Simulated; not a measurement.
**Molecular dynamics of LiScTl2Cl6**

The input (input.yaml):

```yaml
crystal:
  lattice:
    - [10.251654, 0.0, 0.0]
    - [0.0, 10.251654, 0.0]
    - [0.0, 0.0, 10.251654]
  atoms:
    - { symbol: Li, position: [0.5, 0.5, 0.5] }
    - { symbol: Sc, position: [0.0, 0.0, 0.0] }
    - { symbol: Tl, position: [0.25, 0.25, 0.25] }
    - { symbol: Tl, position: [0.75, 0.75, 0.75] }
    - { symbol: Cl, position: [0.245804, 0.5, 0.5] }
    - { symbol: Cl, position: [0.754196, 0.5, 0.5] }
    - { symbol: Cl, position: [0.5, 0.245804, 0.5] }
    - { symbol: Cl, position: [0.5, 0.754196, 0.5] }
    - { symbol: Cl, position: [0.5, 0.5, 0.245804] }
    - { symbol: Cl, position: [0.5, 0.5, 0.754196] }
    - { symbol: Li, position: [0.0, 0.0, 0.5] }
    - { symbol: Sc, position: [0.5, 0.5, 0.0] }
    - { symbol: Tl, position: [0.75, 0.75, 0.25] }
    - { symbol: Tl, position: [0.25, 0.25, 0.75] }
    - { symbol: Cl, position: [0.745804, 0.0, 0.5] }
    - { symbol: Cl, position: [0.254196, 0.0, 0.5] }
    - { symbol: Cl, position: [0.0, 0.745804, 0.5] }
    - { symbol: Cl, position: [0.0, 0.254196, 0.5] }
    - { symbol: Cl, position: [0.0, 0.0, 0.245804] }
    - { symbol: Cl, position: [0.0, 0.0, 0.754196] }
    - { symbol: Li, position: [0.0, 0.5, 0.0] }
    - { symbol: Sc, position: [0.5, 0.0, 0.5] }
    - { symbol: Tl, position: [0.75, 0.25, 0.75] }
    - { symbol: Tl, position: [0.25, 0.75, 0.25] }
    - { symbol: Cl, position: [0.745804, 0.5, 0.0] }
    - { symbol: Cl, position: [0.254196, 0.5, 0.0] }
    - { symbol: Cl, position: [0.0, 0.245804, 0.0] }
    - { symbol: Cl, position: [0.0, 0.754196, 0.0] }
    - { symbol: Cl, position: [0.0, 0.5, 0.745804] }
    - { symbol: Cl, position: [0.0, 0.5, 0.254196] }
    - { symbol: Li, position: [0.5, 0.0, 0.0] }
    - { symbol: Sc, position: [0.0, 0.5, 0.5] }
    - { symbol: Tl, position: [0.25, 0.75, 0.75] }
    - { symbol: Tl, position: [0.75, 0.25, 0.25] }
    - { symbol: Cl, position: [0.245804, 0.0, 0.0] }
    - { symbol: Cl, position: [0.754196, 0.0, 0.0] }
    - { symbol: Cl, position: [0.5, 0.745804, 0.0] }
    - { symbol: Cl, position: [0.5, 0.254196, 0.0] }
    - { symbol: Cl, position: [0.5, 0.0, 0.745804] }
    - { symbol: Cl, position: [0.5, 0.0, 0.254196] }
basis:
  ecutwfc: 420.0
kpoints:
  mp_grid: { grid: [1, 1, 1] }
hamiltonian:
  xc: pbe
  dispersion: d3bj
scf:
  occupations: { method: fermi_dirac, width: 0.05 }
  lower_state_search: "off"
md:
  timestep: 1
  n_steps: 400
  ensemble: nvt_langevin
  temperature: 700.0
  initial_velocities: maxwell_boltzmann
  seed: 110702
  friction: 0.005
```

Launched with:

```bash
$ dft run input.yaml --threads 4 --pin off --max-ram 10240MiB --backend cpu --events-out ev --progress --plain --runs-dir out
```

It starts from an unrelaxed structure (largest force component 0.14 eV/Å).

Output, in part (warnings, step lines):

```
WARN: dispersion: an atom stands within reach of a switch of its C6 between two reference coordination numbers of its element: through that C6 alone, e_disp changes by 0.025 eV or more while the distances to its neighbours run over a stretch of 0.05 Å that contains this geometry (sites counted from …
md step     0: t =     0.00 fs  T =   682.5 K  F+E_penalty+E_count = -126899.25557644 eV  E_kin = 3.528798 eV  (7 SCF iters)
md step     1: t =     1.00 fs  T =   666.1 K  F+E_penalty+E_count = -126899.25256967 eV  E_kin = 3.443994 eV  (7 SCF iters)
md step     2: t =     2.00 fs  T =   670.7 K  F+E_penalty+E_count = -126899.24238404 eV  E_kin = 3.468036 eV  (7 SCF iters)
md step     3: t =     3.00 fs  T =   676.5 K  F+E_penalty+E_count = -126899.22539210 eV  E_kin = 3.497589 eV  (7 SCF iters)
md step     4: t =     4.00 fs  T =   666.1 K  F+E_penalty+E_count = -126899.20216141 eV  E_kin = 3.443760 eV  (7 SCF iters)
md step     5: t =     5.00 fs  T =   649.6 K  F+E_penalty+E_count = -126899.17305199 eV  E_kin = 3.358520 eV  (4 SCF iters)
md step     6: t =     6.00 fs  T =   639.1 K  F+E_penalty+E_count = -126899.13805362 eV  E_kin = 3.304418 eV  (4 SCF iters)
md step     7: t =     7.00 fs  T =   659.6 K  F+E_penalty+E_count = -126899.09704202 eV  E_kin = 3.410597 eV  (4 SCF iters)
[... lines left out ...]
```

The steps, from the saved trajectory:

```csv
time (fs),T (K),potential energy less start (eV)
0,682,0.000
13,580,0.519
26,424,1.579
39,410,1.993
52,445,1.998
65,464,2.124
78,332,2.368
91,353,2.470
104,381,2.394
117,480,2.130
130,599,1.950
143,588,2.203
156,499,2.659
169,443,2.935
182,439,2.968
195,412,2.907
208,457,2.829
221,459,2.843
234,524,2.708
247,601,2.533
260,594,2.434
273,615,2.377
286,589,2.645
299,569,2.877
312,577,2.834
325,603,2.808
338,529,3.094
351,479,3.313
364,510,3.297
377,581,3.060
390,622,3.006
```

All steps were run. The mean temperature of the second half is 21 % below the set value. A run of 0.4 ps of so small a system gives no equilibrium averages. Limits of this set-up: coarse k mesh.

Mean squared displacements from the first frame to the last, about the centre of mass: Li 0.22 Å², Sc 0.06 Å², Tl 0.11 Å², Cl 0.18 Å².

Last frame:

```xyz
40
Lattice="10.2517 0.0000 0.0000 0.0000 10.2517 0.0000 0.0000 0.0000 10.2517" Properties=species:S:1:pos:R:3
Li 5.560 5.193 5.257
Sc 0.127 -0.263 0.041
Tl 2.547 2.689 2.554
Tl 7.530 7.526 7.876
Cl 2.528 5.190 5.012
Cl 7.983 5.049 5.609
Cl 5.692 2.329 4.832
Cl 4.811 7.798 5.365
Cl 5.478 4.930 2.638
Cl 5.124 4.300 7.951
Li -0.352 -0.147 5.064
Sc 5.060 4.778 0.138
Tl 7.694 7.302 2.433
Tl 2.316 2.380 7.728
Cl 7.542 -0.327 4.592
Cl 2.773 0.438 5.402
Cl 0.190 7.439 5.422
Cl 0.086 2.527 5.463
Cl 0.099 -0.189 2.658
Cl -0.234 -0.047 7.850
Li -0.097 4.611 0.593
Sc 5.065 0.020 5.293
Tl 7.534 1.957 8.131
Tl 2.247 7.579 2.547
Cl 7.648 5.054 0.091
Cl 2.503 4.808 0.556
Cl 0.186 2.236 -0.009
Cl -0.130 7.426 -0.085
Cl 0.199 4.811 7.840
Cl -0.154 5.263 2.785
Li 5.412 -0.216 -0.008
Sc 0.286 4.916 5.392
Tl 2.784 7.675 7.690
Tl 7.839 2.589 2.423
Cl 2.625 -0.002 -0.099
Cl 7.814 -0.053 0.268
Cl 4.949 7.243 -0.216
Cl 5.414 2.285 0.618
Cl 5.194 0.095 7.696
Cl 4.659 -0.465 2.606
```

Run time: 6.4 min on 4 threads of AMD EPYC 9R45 96-Core Processor (Zen 5) (shared host), peak memory 1.3 GiB.
